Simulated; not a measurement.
# LiNbO3: interstitial N, part 2 of 4

What does interstitial N do to the electrons of LiNbO3? The defect is relaxed in a supercell and its densities are compared with the perfect crystal's.

DFT PBE, scalar-relativistic, plane waves, PAW. Earlier steps stand in the parts before.

## Step 3: Relaxing the defect cell

Atoms within 3.2 Å of the site are nudged at random by about 0.03 Å and given small starting moments, so that symmetry and spin can break.

Input file input.yaml:

```yaml
crystal:
  lattice:
    - [-5.212, -3.00915, 4.785333]
    - [5.212, -3.00915, 4.785333]
    - [0.0, 6.018299, 4.785333]
  atoms:
    - { symbol: Li, position: [0.3824332912, 0.3725029118, 0.3823279223] }
    - { symbol: Li, position: [0.8847186714, 0.8729064536, 0.3789212254] }
    - { symbol: Li, position: [0.884978107, 0.3764967469, 0.8765681776] }
    - { symbol: Li, position: [0.379, 0.879, 0.879] }
    - { symbol: Li, position: [0.621, 0.121, 0.121] }
    - { symbol: Li, position: [0.1214238733, 0.6166628159, 0.1208332852] }
    - { symbol: Li, position: [0.1200837249, 0.1203549296, 0.6249051542] }
    - { symbol: Li, position: [0.6212641472, 0.6197158207, 0.6225091766] }
    - { symbol: Nb, position: [0.1457, 0.1457, 0.1457] }
    - { symbol: Nb, position: [0.6457, 0.6457, 0.1457] }
    - { symbol: Nb, position: [0.6457, 0.1457, 0.6457] }
    - { symbol: Nb, position: [0.1455935602, 0.6400987046, 0.6541126368], spin: 0.5 }
    - { symbol: Nb, position: [0.8502025822, 0.3563500143, 0.3557568467], spin: 0.5 }
    - { symbol: Nb, position: [0.3543, 0.8543, 0.3543] }
    - { symbol: Nb, position: [0.3543, 0.3543, 0.8543] }
    - { symbol: Nb, position: [0.8543, 0.8543, 0.8543] }
    - { symbol: O, position: [0.0813836397, 0.3902899358, 0.2483230924], spin: 0.5 }
    - { symbol: O, position: [0.584, 0.8855, 0.2445] }
    - { symbol: O, position: [0.584, 0.3855, 0.7445] }
    - { symbol: O, position: [0.084, 0.8855, 0.7445] }
    - { symbol: O, position: [0.2445, 0.084, 0.3855] }
    - { symbol: O, position: [0.7464416389, 0.5861567143, 0.3784693373], spin: 0.5 }
    - { symbol: O, position: [0.7445, 0.084, 0.8855] }
    - { symbol: O, position: [0.2445, 0.584, 0.8855] }
    - { symbol: O, position: [0.3855, 0.2445, 0.084] }
    - { symbol: O, position: [0.8855, 0.7445, 0.084] }
    - { symbol: O, position: [0.8825516568, 0.2434909905, 0.5918119834], spin: 0.5 }
    - { symbol: O, position: [0.3855, 0.7445, 0.584] }
    - { symbol: O, position: [0.916, 0.1145, 0.2555] }
    - { symbol: O, position: [0.416, 0.6145, 0.2555] }
    - { symbol: O, position: [0.416, 0.1145, 0.7555] }
    - { symbol: O, position: [0.9152491767, 0.6179806571, 0.7510785908], spin: 0.5 }
    - { symbol: O, position: [0.7555, 0.416, 0.1145] }
    - { symbol: O, position: [0.2555, 0.916, 0.1145] }
    - { symbol: O, position: [0.2520120297, 0.4134844315, 0.6168973634], spin: 0.5 }
    - { symbol: O, position: [0.7555, 0.916, 0.6145] }
    - { symbol: O, position: [0.6145, 0.2555, 0.416] }
    - { symbol: O, position: [0.1072525985, 0.7540352603, 0.4147246608], spin: 0.5 }
    - { symbol: O, position: [0.1145, 0.2555, 0.916] }
    - { symbol: O, position: [0.6145, 0.7555, 0.916] }
    - { symbol: "N", position: [0.001816007, 0.4998053872, 0.5020336902], spin: 0.5 }
magnetization:
  spin_polarized: true
basis:
  ecutwfc: 420
  fft_grid_basis: typed
kpoints:
  mp_grid: { grid: [3, 3, 3] }
hamiltonian:
  xc: pbe
  pseudopotentials: { kind: paw }
scf:
  occupations: { method: gaussian, width: 0.05 }
output:
  forces: true
  stress: false
  eigenvalues: false
  bader: false
  write_density: false
  volumetric_format: npy
  populations: true
relax:
  adjacent_minimum: "off"
  max_steps: 30
  f_tol: 0.05
```

Command:

```
> dft run input.yaml --threads 4 --pin off --max-ram 10240MiB --backend cpu --events-out ev --progress --plain --runs-dir out
```

Log:

```text
settings of this run that can trade accuracy for cost: output.eigenvalues: false. Do not mix this run's numbers with those of runs without the same settings; the input reference describes each key
Warning: RAYON_NUM_THREADS=4 ignored (pool sized by the plan → 4); use --threads N
Engine: dft, aarch64-unknown-linux-gnu
Pseudopotentials: kind: paw
Pseudopotential: Li, paw, valence charge 3, recommended cutoff 420 eV (normal), Li.paw
Pseudopotential: Nb, paw, valence charge 13, recommended cutoff 420 eV (normal), Nb.paw
Pseudopotential: O, paw, valence charge 6, recommended cutoff 420 eV (normal), O.paw
Pseudopotential: N, paw, valence charge 5, recommended cutoff 420 eV (normal), N.paw
Functional definition: PBE
  parameter kappa = 0.804
  parameter beta = 0.06672455060314922
  exchange = pbe_x(kappa = kappa, mu = beta*pi^2/3)
  correlation = pbe_c(beta = beta)
Crystal: 41 atoms, lattice volume = 450.310 Å³
Basis set: ecut = 420 eV, 8769 PW (Γ), exchange–correlation on 108×108×108 points (8 copies of the dense FFT grid, shifted against one another)
Bands: 182, of which v1, the nominal top of the filled ones, is band 139 counted from 1 (138 counted from 0)
Symmetry: 1 space group operations
Space group: P1 (ITA 1), of the structure as read, at distance tolerance 7.7e-5 Å
Magnetic group: BNS 1.1 (UNI 1), of the structure as read, at distance tolerance 7.7e-5 Å
k-points: 14 of 27 (time reversal used)
Non-local potential: Li, projectors of the file, l = 0: 3, l = 1: 2, l = 2: 1
Non-local potential: Nb, projectors of the file, l = 0: 3, l = 1: 2, l = 2: 2, l = 3: 1
Non-local potential: O, projectors of the file, l = 0: 2, l = 1: 2, l = 2: 1
Non-local potential: N, projectors of the file, l = 0: 2, l = 1: 2, l = 2: 1
PAW form: soft (Blöchl's): semilocal exchange-correlation on the pseudo side does not see the compensation charge
PAW one-centre angular grid: Li, 110 points (default); XC on 64 Gauss nodes
PAW one-centre angular grid: Nb, 590 points (default); XC on 64 Gauss nodes
PAW one-centre angular grid: O, 110 points (default); XC on 64 Gauss nodes
PAW one-centre angular grid: N, 110 points (default); XC on 64 Gauss nodes
Initial density: superposition of atomic densities (chi_scale 0.1, normalization cell, long waves kept (reshape's long-wave potential 0.08 eV rms))
Starting moments: Σ|m| = 4.5 μB on 9 of 41 sites
Initial wavefunctions: pseudopotential atomic-orbital guess
Functional: x = pbe(κ = 0.804, μ = 0.2195149727645171), c = pbe(β = 0.06672455060314922)
SCF iter   1: F=—  HF=-52085.313648 eV  |F-HF|=—  |Δ(HF+E_count)|=         —  Δρ=4.47e-2 (↑4.46e-2 ↓4.47e-2)  dr2=3.30e1  dr2_m=9.41e-1  M=1.000 μB ∫|m|=1.559 μB  β_m=0.30  ethr=3.10e-3  ⟨swp⟩=6.0  Hψ=18296  notcnv=0  defer=171
Mixer restart at iter 1: flushing history
preconditioner: auto → Kerker (q_TF=auto, 2.516 Å⁻¹)  [metal: Δε(μ)=0.021 eV  Ē_g=12.287 eV  σ=0.050 eV  W_gap=0.24  n_scr=110 (ndim 8)  ℏωp=24.6 eV  f_vac=0.000  D(μ)=13.06/eV (n_scr^D=86)]
spin=Collinear: Kerker preconditioning applied to the charge; magnetization (m = ρ↑ − ρ↓) channel mixes plain (no charge-response kernel on spin).
SCF iter   2: F=—  HF=-52084.561003 eV  |F-HF|=—  |Δ(HF+E_count)|=   7.53e-1  Δρ=2.83e-2 (↑2.65e-2 ↓2.83e-2)  dr2=9.74e0  dr2_m=6.00e-1  M=1.000 μB ∫|m|=1.428 μB  β_m=0.45  ethr=3.10e-3  ⟨swp⟩=2.0  Hψ=7353  notcnv=0  defer=1031
preconditioner: auto → Resta (q_TF=auto, 2.516 Å⁻¹)  ε∞=5.2  [insulator: Δε(μ)=0.057 eV  Ē_g=11.941 eV  σ=0.050 eV  W_gap=0.57  n_scr=110 (ndim 8)  ℏωp=24.6 eV  f_vac=0.000  D(μ)=5.87/eV (n_scr^D=26)  ε∞_Penn≈5.2]
spin=Collinear: Resta preconditioning applied to the charge; magnetization (m = ρ↑ − ρ↓) channel mixes plain (no charge-response kernel on spin).
SCF iter   3: F=—  HF=-52090.693507 eV  |F-HF|=—  |Δ(HF+E_count)|=    6.13e0  Δρ=1.42e-2 (↑1.26e-2 ↓1.42e-2)  dr2=1.83e0  dr2_m=1.46e-1  M=1.000 μB ∫|m|=1.232 μB  β_m=0.71  ethr=3.10e-3  ⟨swp⟩=3.0  Hψ=8372  notcnv=0  defer=1025
SCF iter   4: F=—  HF=-52092.856865 eV  |F-HF|=—  |Δ(HF+E_count)|=    2.16e0  Δρ=3.73e-3 (↑3.73e-3 ↓3.38e-3)  dr2=1.46e-1  dr2_m=3.13e-3  M=1.000 μB ∫|m|=1.172 μB  β_m=0.77  ethr=6.60e-4  ⟨swp⟩=2.0  Hψ=8818  notcnv=0  defer=1037
SCF iter   5: F=—  HF=-52092.939874 eV  |F-HF|=—  |Δ(HF+E_count)|=         —  Δρ=1.63e-3 (↑1.63e-3 ↓1.63e-3)  dr2=4.35e-2  dr2_m=1.81e-3  M=1.000 μB ∫|m|=1.202 μB  β_m=0.77  ethr=5.25e-5  ⟨swp⟩=2.0  Hψ=8033  notcnv=0  defer=1037
Mixer restart at iter 5: flushing history
SCF iter   6: F=—  HF=-52092.949437 eV  |F-HF|=—  |Δ(HF+E_count)|=   9.56e-3  Δρ=1.52e-3 (↑1.52e-3 ↓1.41e-3)  dr2=3.39e-2  dr2_m=5.04e-4  M=1.000 μB ∫|m|=1.215 μB  β_m=0.66  ethr=1.57e-5  ⟨swp⟩=2.0  Hψ=7790  notcnv=0  defer=1037
SCF iter   7: F=—  HF=-52092.946723 eV  |F-HF|=—  |Δ(HF+E_count)|=   2.71e-3  Δρ=5.97e-4 (↑5.97e-4 ↓4.79e-4)  dr2=4.72e-3  dr2_m=3.49e-4  M=1.000 μB ∫|m|=1.218 μB  β_m=0.83  ethr=1.22e-5  ⟨swp⟩=2.0  Hψ=7265  notcnv=0  defer=1037
SCF iter   8: F=—  HF=-52092.949459 eV  |F-HF|=—  |Δ(HF+E_count)|=   2.74e-3  Δρ=2.73e-4 (↑2.73e-4 ↓2.55e-4)  dr2=8.04e-4  dr2_m=5.98e-5  M=1.000 μB ∫|m|=1.231 μB  β_m=0.76  ethr=1.71e-6  ⟨swp⟩=2.0  Hψ=7668  notcnv=0  defer=1037
SCF iter   9: F=—  HF=-52092.949629 eV  |F-HF|=—  |Δ(HF+E_count)|=   1.70e-4  Δρ=1.22e-4 (↑1.22e-4 ↓8.67e-5)  dr2=8.63e-5  dr2_m=2.39e-5  M=1.000 μB ∫|m|=1.235 μB  β_m=0.88  ethr=2.90e-7  ⟨swp⟩=2.1  Hψ=7742  notcnv=0  defer=1037
SCF iter  10: F=—  HF=-52092.949709 eV  |F-HF|=—  |Δ(HF+E_count)|=   7.98e-5  Δρ=1.02e-4 (↑1.02e-4 ↓7.63e-5)  dr2=8.87e-5  dr2_m=9.55e-6  M=1.000 μB ∫|m|=1.237 μB  β_m=0.81  ethr=3.11e-8  ⟨swp⟩=2.0  Hψ=7954  notcnv=0  defer=1037
SCF iter  11: F=—  HF=-52092.949700 eV  |F-HF|=—  |Δ(HF+E_count)|=   8.61e-6  Δρ=5.46e-5 (↑5.46e-5 ↓2.49e-5)  dr2=1.22e-5  dr2_m=3.31e-6  M=1.000 μB ∫|m|=1.238 μB  β_m=0.91  ethr=2.26e-8  ⟨swp⟩=2.0  Hψ=14152  notcnv=0
SCF iter  12: F=-52092.949702 eV  HF=-52092.949703 eV  |F-HF|=1.08e-6  |Δ(HF+E_count)|=   2.68e-6  Δρ=2.27e-5 (↑2.27e-5 ↓1.35e-5)  dr2=2.58e-6  dr2_m=6.02e-7  M=1.000 μB ∫|m|=1.240 μB  ethr=4.41e-9  ⟨swp⟩=3.0  Hψ=11092  notcnv=0
SCF 1 converged in 12 iterations: F = -52092.949702 eV  dr2 = 2.58e-6
relax step   1: F+E_penalty+E_count = -52092.94970193 eV  Δ(F+E_penalty+E_count) = +0.000e0 eV  max|allowed force component| = 2.205e0 eV/Å  Δτ_max = 0.0000 Å  (12 SCF iters, dr2 threshold 6.25e-5 eV, accepted)
[... 14 lines left out ...]
relax step   2: F+E_penalty+E_count = -52094.40209415 eV  Δ(F+E_penalty+E_count) = -1.452e0 eV  max|allowed force component| = 8.766e-1 eV/Å  Δτ_max = 0.1524 Å  (7 SCF iters, dr2 threshold 1.00e-4 eV, accepted)
[... 33 lines left out ...]
relax step   5: F+E_penalty+E_count = -52095.29741926 eV  Δ(F+E_penalty+E_count) = -2.423e-1 eV  max|allowed force component| = 1.101e0 eV/Å  Δτ_max = 0.1580 Å  (8 SCF iters, dr2 threshold 1.00e-4 eV, accepted)
[... 55 lines left out ...]
relax step  10: F+E_penalty+E_count = -52096.77027629 eV  Δ(F+E_penalty+E_count) = -2.347e-2 eV  max|allowed force component| = 2.013e-1 eV/Å  Δτ_max = 0.0414 Å  (7 SCF iters, dr2 threshold 8.50e-6 eV, accepted)
[... 34 lines left out ...]
relax step  13: F+E_penalty+E_count = -52096.78843356 eV  Δ(F+E_penalty+E_count) = -2.430e-3 eV  max|allowed force component| = 4.797e-2 eV/Å  Δτ_max = 0.0175 Å  (8 SCF iters, accepted)
SCF converged after 8 iterations
Magnetization: 1.0000 μB (139.0000 up, 138.0000 down)
Absolute magnetization: 1.1242 μB (∫|ρ↑−ρ↓|, with the PAW one-centre terms)
Spin contamination: 0.0047 ħ² per cell (⟨S²⟩ above its minimum at these occupations)
Per-site moments (μB) at R_I (Å): [(-0.00010999046912366294, 0.855720433660898), (0.002201648890380542, 0.8482442828421226), (-2.1760905578056653e-5, 0.8433725255818818), (5.620695481248303e-5, 0.8398849343964262), (-1.0100425618214549e-6, 0.8672198286866819), (-0.00012878986288981283, 0.8075397475603451), (-2.876986909395884e-5, 0.8595291457024383), (-6.298406294026524e-5, 0.8563976204231765), (0.001864603541565988, 0.7719015727053811), (0.0007415595333036089, 0.769407063546331), (0.00036313003699329333, 0.7727539705476586), (-0.009303690556330521, 0.789841186777609), (-0.005974744151304106, 0.7810148621997206), (0.003715082570105716, 0.7563767522182356), (0.001890374339867373, 0.7764667739310712), (0.0005267075505057468, 0.7792069650706365), (0.03967807882237619, 0.8005514442562525), (0.0024377187258534114, 0.7563767522182356), (0.00014279832506045498, 0.7764667739310712), (-0.0001938923814380685, 0.7792069650706365), (0.0010579778069218868, 0.7782630304213961), (0.017775049587929873, 0.7898459511361843), (0.0007821809768028675, 0.7807442350870136), (-0.0014539253781946184, 0.7949527810883688), (0.0016164150555896294, 0.7807189082201967), (0.0025732131590866306, 0.784581082677878), (0.0021319106098315705, 0.7810148621997206), (0.0004982074518162103, 0.7850170560765223), (-0.0005891195887308757, 0.7727724689615821), (0.0003884935419143229, 0.7899413390097811), (0.00029516577924025805, 0.7856550704654748), (0.03839464956466973, 0.789841186777609), (9.849917359711315e-5, 0.769407063546331), (0.004914632055141381, 0.8012876600421073), (0.017693946038217036, 0.8071341964033045), (0.002028130873104917, 0.7812282900942151), (-0.0006323171962157318, 0.7727539705476586), (0.13465770505144162, 0.5550352267651055), (0.0017884825092291344, 0.7719015727053811), (0.0013345036834911434, 0.7822132999856565), (0.3279602647471633, 0.5550352267651055)]
Free energy (F): -52096.788434 eV
Harris-Foulkes:  -52096.788434 eV  (|F-HF|=4.75e-9)
Internal energy: -52096.788434 eV  (E = F + TS)
E sigma→0 (E₀):  -52096.788434 eV
Fermi energy:    8.993671 eV
--- Per-component energies (eV) ---
  E_band       = -2240.824488
  E_kinetic    = 7677.017051
  E_local      = -18903.263535  (includes V_loc(G=0)·N_el)
  E_nonlocal   = 1851.395291
  E_hartree    = 6559.351417
  E_xc         = -3332.015075
  E_vxc        = -4163.005495  (∫ρ·V_xc dr)
  E_paw        = -28662.408999  (= ΣΔE_a)
  E_vpaw       = -1821.725987  (= ΣTr[D̂ρ^β])
  E_aug_tail   = 0.058977  (compensation charges beyond the density's cutoff)
  E_ewald      = -17286.923561
  E_smearing   = -0.000000  (= −TS)
  E_closure    = -0.000000  (closes the sum)
  Σ components = -52096.788434   (vs F -52096.788434, Δ=0.00e0)
--- Forces (eV/Å), atoms counted from 1 ---
  atom   1  Li    -0.00247642    -0.00356590     0.00511998
  atom   2  Li    -0.00294857     0.00790197     0.00146177
  atom   3  Li    -0.00278853     0.00193362     0.00174368
  atom   4  Li     0.00075666    -0.00534911    -0.00399744
  atom   5  Li    -0.00474330     0.00063199    -0.00293634
  atom   6  Li    -0.00294531     0.00423640    -0.00651274
  atom   7  Li     0.00691756    -0.00910202    -0.00113124
  atom   8  Li     0.00232945    -0.00575593     0.00323208
  atom   9  Nb     0.01373678    -0.01337057    -0.00529036
  atom  10  Nb     0.03810044     0.02877575     0.00636619
  atom  11  Nb    -0.01639599     0.00316215    -0.00871609
  atom  12  Nb    -0.00152316     0.01824351    -0.02416267
  atom  13  Nb    -0.01490448     0.02247602    -0.02296311
  atom  14  Nb     0.00712474     0.00378721    -0.00036057
  atom  15  Nb     0.01667074    -0.02525584     0.02469786
  atom  16  Nb     0.01038948     0.00221772     0.03033374
  atom  17  O      0.00873279     0.01225975     0.01359806
  atom  18  O     -0.01498160    -0.00150029    -0.00091499
  atom  19  O      0.00982426     0.01371206    -0.00388622
  atom  20  O      0.00080938     0.00518187    -0.00128724
  atom  21  O     -0.01006025    -0.00644116     0.00129129
  atom  22  O      0.00787240    -0.01282535    -0.00066357
  atom  23  O      0.00174427    -0.00597637     0.00527979
  atom  24  O     -0.01882792     0.00178823    -0.00865428
  atom  25  O     -0.00661425     0.00626338     0.00057515
  atom  26  O     -0.00420032    -0.00494067    -0.00223403
  atom  27  O      0.00509567    -0.00556085    -0.00454060
  atom  28  O      0.00322466    -0.01097218    -0.00774596
  atom  29  O     -0.00102948     0.00442950    -0.00328968
  atom  30  O     -0.00853737    -0.00736406    -0.00227766
  atom  31  O     -0.00319359    -0.00191688    -0.01083289
  atom  32  O     -0.01147495    -0.01605823    -0.00129209
  atom  33  O     -0.00261609    -0.00508269     0.00049469
  atom  34  O     -0.00052469     0.01031802     0.00282221
  atom  35  O     -0.00541773     0.01087158    -0.00416761
  atom  36  O      0.00996599    -0.00614077    -0.01475737
  atom  37  O      0.00193722     0.00253516    -0.00147732
  atom  38  O      0.01187680    -0.01142048     0.00706897
  atom  39  O     -0.00359295     0.01778000    -0.00590836
  atom  40  O     -0.01267761     0.00338502    -0.00204870
  atom  41  N     -0.00465640    -0.02326570     0.04797111
  max |Σ_I F_I| component: 2.59e-5 eV/Å
--- Relaxed structure (13 steps of the walk, 13 accepted, 0 SCFs on fresh bases) ---
  F+E_penalty+E_count = -52096.78843356 eV   max|allowed force component| = 4.797e-2 eV/Å
  atoms:
    - { symbol: Li, position: [0.3652946272489159, 0.34652417843223915, 0.36836847009770035] }
    - { symbol: Li, position: [0.8307460709789394, 0.8779279575105909, 0.3464345220287632] }
    - { symbol: Li, position: [0.857005315287215, 0.3547477465539552, 0.8637557902283889] }
    - { symbol: Li, position: [0.35873110508455025, 0.8682320963820269, 0.8617601863763745] }
    - { symbol: Li, position: [0.6496059693373198, 0.15486393921832134, 0.147649550958725] }
    - { symbol: Li, position: [0.15779371489762314, 0.6338405688440631, 0.12408673873297593] }
    - { symbol: Li, position: [0.14192021680963945, 0.1399317757178023, 0.6465835653398924] }
    - { symbol: Li, position: [0.6261441948911525, 0.6443269929974406, 0.6435759933499495] }
    - { symbol: Nb, position: [0.13425717470475299, 0.14331477202778714, 0.14101613125229306] }
    - { symbol: Nb, position: [0.6362966275361435, 0.6408813706866405, 0.14118754075074885] }
    - { symbol: Nb, position: [0.660124643886433, 0.14300269070990634, 0.6403242720878265] }
    - { symbol: Nb, position: [0.14999967495272215, 0.6260912025149362, 0.6665453301015223] }
    - { symbol: Nb, position: [0.8666983518201201, 0.37842495423392064, 0.35956884716457793] }
    - { symbol: Nb, position: [0.3564223905171371, 0.8610071672964317, 0.3475887875793488] }
    - { symbol: Nb, position: [0.3717830717073358, 0.33787771089162766, 0.8571488637431653] }
    - { symbol: Nb, position: [0.8578472108069028, 0.8520346967428967, 0.8600299428216057] }
    - { symbol: O, position: [0.08731908645992772, 0.3892385412558641, 0.21882133562829587] }
    - { symbol: O, position: [0.5797984081779355, 0.901338703513533, 0.2603063404206422] }
    - { symbol: O, position: [0.5993889271259191, 0.3838568700140307, 0.7656276864561466] }
    - { symbol: O, position: [0.08862076575905298, 0.8819556901811598, 0.7645286097503174] }
    - { symbol: O, position: [0.2458633348962786, 0.08265455080969919, 0.3925478093418637] }
    - { symbol: O, position: [0.7192805672576013, 0.588021940254288, 0.391751568227414] }
    - { symbol: O, position: [0.7700129940354816, 0.08604713721127916, 0.8880545168514162] }
    - { symbol: O, position: [0.2632669724827239, 0.5676286579142279, 0.8962748243240601] }
    - { symbol: O, position: [0.39277898183974624, 0.24052675810791668, 0.08926147541856361] }
    - { symbol: O, position: [0.8735259143255003, 0.7624667534026299, 0.09664038746752868] }
    - { symbol: O, position: [0.9005016362848498, 0.25910136586738963, 0.5808758499326941] }
    - { symbol: O, position: [0.3741853741099589, 0.7511970037206865, 0.5769881188871148] }
    - { symbol: O, position: [0.9083384298046491, 0.11786334319964847, 0.24599939117965505] }
    - { symbol: O, position: [0.40168885077632666, 0.6168091377509741, 0.2391851482298015] }
    - { symbol: O, position: [0.4326535593559063, 0.1003156801655648, 0.7440677982914305] }
    - { symbol: O, position: [0.9206481534551157, 0.6020003942266908, 0.7785083811557836] }
    - { symbol: O, position: [0.7411117736616697, 0.4167592720880994, 0.11172310714488154] }
    - { symbol: O, position: [0.23191638017916869, 0.9043703602568853, 0.11919902570902968] }
    - { symbol: O, position: [0.26859299929307784, 0.3977857150847106, 0.620304088323905] }
    - { symbol: O, position: [0.7489784228005689, 0.9091626666360466, 0.6120831675349951] }
    - { symbol: O, position: [0.6183692366799908, 0.24729086204295594, 0.4173748112411244] }
    - { symbol: O, position: [0.05856301539103875, 0.7354069950500655, 0.4148960393456166] }
    - { symbol: O, position: [0.11831248273298056, 0.2231233362973333, 0.9059728989063062] }
    - { symbol: O, position: [0.6029488104349816, 0.745728373396023, 0.9133167786603386] }
    - { symbol: N, position: [0.03006926691264533, 0.5666518448917108, 0.4593394520572142] }
--- Löwdin populations: 41 sites ---
  site symbol       q [e]    m [muB]
     0     Li      2.2604     0.0001
     1     Li      2.2759     0.0014
     2     Li      2.2704    -0.0000
     3     Li      2.2633    -0.0001
     4     Li      2.2708    -0.0000
     5     Li      2.2692    -0.0003
     6     Li      2.2687    -0.0000
     7     Li      2.2616    -0.0002
     8     Nb     11.5159     0.0038
     9     Nb     11.5184     0.0015
    10     Nb     11.5154     0.0008
    11     Nb     11.5871    -0.0247
    12     Nb     11.5287    -0.0179
    13     Nb     11.5215     0.0101
    14     Nb     11.5148     0.0033
    15     Nb     11.5171     0.0014
    16      O      6.6539     0.0406
    17      O      6.6414     0.0035
    18      O      6.6766     0.0002
    19      O      6.6816    -0.0007
    20      O      6.6888     0.0015
    21      O      6.6612     0.0193
    22      O      6.6808     0.0011
    23      O      6.6755    -0.0019
    24      O      6.6928     0.0021
    25      O      6.6672     0.0029
    26      O      6.6602     0.0026
    27      O      6.6818     0.0010
    28      O      6.6921    -0.0009
    29      O      6.6887     0.0004
    30      O      6.6729     0.0003
    31      O      6.6630     0.0443
    32      O      6.6605    -0.0000
    33      O      6.7030     0.0054
    34      O      6.6968     0.0170
    35      O      6.6783     0.0017
    36      O      6.6787    -0.0011
    37      O      6.3841     0.2112
    38      O      6.6762     0.0020
    39      O      6.6997     0.0018
    40      N      5.1310     0.6615
  spilling = 0.005611 (of n_electrons = 277.000000)
settings of this run that can trade accuracy for cost: output.eigenvalues: false. Do not mix this run's numbers with those of runs without the same settings; the input reference describes each key
```

Run time: 35 min. Hardware: 4 threads of Arm Neoverse N1, shared host; peak memory 2.9 GiB.

```
step  energy from step 1 (eV)  largest force component (eV/Å)
   1                    0.000                           2.205
   2                   -1.452                           0.877
   3                   -1.788                           0.805
   4                   -2.105                           0.560
   5                   -2.348                           1.101
   6                   -2.938                           2.060
   7                   -3.336                           3.275
   8                   -3.714                           0.633
   9                   -3.797                           0.369
  10                   -3.821                           0.201
  11                   -3.832                           0.089
  12                   -3.836                           0.062
  13                   -3.839                           0.048
```

(Continued in part 3 of 4.)
